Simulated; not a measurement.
# Cs2ZnSe: what a guessed cell relaxes into

Where does this trial cell of Cs2ZnSe go when cell and atoms are let free?

Computed with an electronic-structure code (DFT PBE, scalar-relativistic, plane waves, PAW, unless a step's input says otherwise).

1 further run of the same task is left out (it didn't finish).

## Step 1: Starting point

The structure is orthorhombic, space group Pmmm (No. 47). Conventional cell: a = 4.338 Å, b = 4.461 Å, c = 7.777 Å, α = 90.00°, β = 90.00°, γ = 90.00°. Cs (site symmetry mm2) is surrounded by 2 Zn at 2.86 Å and 2 Se at 3.01 Å. Around Zn (site symmetry mmm) lie 4 Cs at 2.86 Å. Se (site symmetry mmm) has 4 Cs at 3.01 Å as nearest neighbours.

Coordinates:

```
Cs Zn Se
1.0
     4.33824    0.00000    0.00000
     0.00000    4.46087    0.00000
     0.00000    0.00000    7.77739
Cs Zn Se
2 1 1
Direct
  0.00000 0.50000 0.74049
  0.00000 0.50000 0.25951
  0.50000 0.50000 0.50000
  0.00000 0.00000 0.00000
```

The cell is invented: species swapped into a database cell of CuPdO2 (Pmmm, No. 47), with Zn on the Cu sites, Se on the Pd sites and Cs on the O sites. The dimensions are guesses.

## Step 2: The guess as it stands, on a coarse mesh

Contents of input.yaml:

```yaml
crystal:
  lattice:
    - [4.33823644, 0.0, 0.0]
    - [0.0, 4.46087169, 0.0]
    - [0.0, 0.0, 7.77738535]
  atoms:
    - { symbol: Cs, position: [0.0, 0.5, 0.74048889] }
    - { symbol: Cs, position: [0.0, 0.5, 0.25951111] }
    - { symbol: Zn, position: [0.5, 0.5, 0.5] }
    - { symbol: Se, position: [0.0, 0.0, 0.0] }
basis:
  ecutwfc: 420
kpoints:
  mp_grid: { grid: [4, 4, 2] }
hamiltonian:
  xc: pbe
scf:
  occupations: { method: gaussian, width: 0.1 }
  lower_state_search: "off"
output:
  forces: true
  stress: true
  eigenvalues: true
```

Command:

```bash
> dft run input.yaml --threads 1 --pin off --max-ram 2048MiB --backend cpu --events-out ev --progress --plain --runs-dir out
```

Standard output, cut to the lines that bear on the results:

```text
Warning: RAYON_NUM_THREADS=1 ignored (pool sized by the plan → 1); use --threads N
[...]
Pseudopotentials: kind: paw
Pseudopotential: Cs, paw, valence charge 9, recommended cutoff 420 eV (normal), Cs.paw
Pseudopotential: Zn, paw, valence charge 12, recommended cutoff 420 eV (normal), Zn.paw
Pseudopotential: Se, paw, valence charge 16, recommended cutoff 420 eV (normal), Se.paw
Functional definition: PBE
[...]
Crystal: 4 atoms, lattice volume = 150.510 Å³
Basis set: ecut = 420 eV, 2937 PW (Γ), exchange–correlation on 60×60×108 points (8 copies of the dense FFT grid, shifted against one another)
Bands: 28, of which v1, the nominal top of the filled ones, is band 23 counted from 1 (22 counted from 0)
[...]
SCF converged after 8 iterations
Free energy (F): -20127.963822 eV
[...]
E sigma→0 (E₀):  -20127.959172 eV
Entropy (-TS):   -0.009301 eV (-2.325 meV/atom)
Fermi energy:    5.905454 eV
[...]
--- Forces (eV/Å), atoms counted from 1 ---
  atom   1  Cs     0.00000000     0.00000000     0.63349345
  atom   2  Cs     0.00000000     0.00000000    -0.63349345
  atom   3  Zn     0.00000000     0.00000000     0.00000000
  atom   4  Se     0.00000000     0.00000000     0.00000000
[...]
--- Stress (GPa, compression-positive) ---
       10.785507       0.000000       0.000000
        0.000000       6.760405       0.000000
        0.000000       0.000000      14.184355
  P = ⅓ Tr σ = 10.5768 GPa (105.768 kbar)
--- Band table (eV; the first three rows and the last of 18) ---
[... band rows left out ...]
[...]
```

It took 5.8 s on 1 thread of Arm Neoverse V1, shared host; peak memory 0.42 GiB.

The probe gives pressure 10.6 GPa, largest force 0.63 eV/Å, gap on this mesh none (metal). A guess like this is first relaxed loosely on the coarse mesh.

(Part 1 of 4 ends here.)
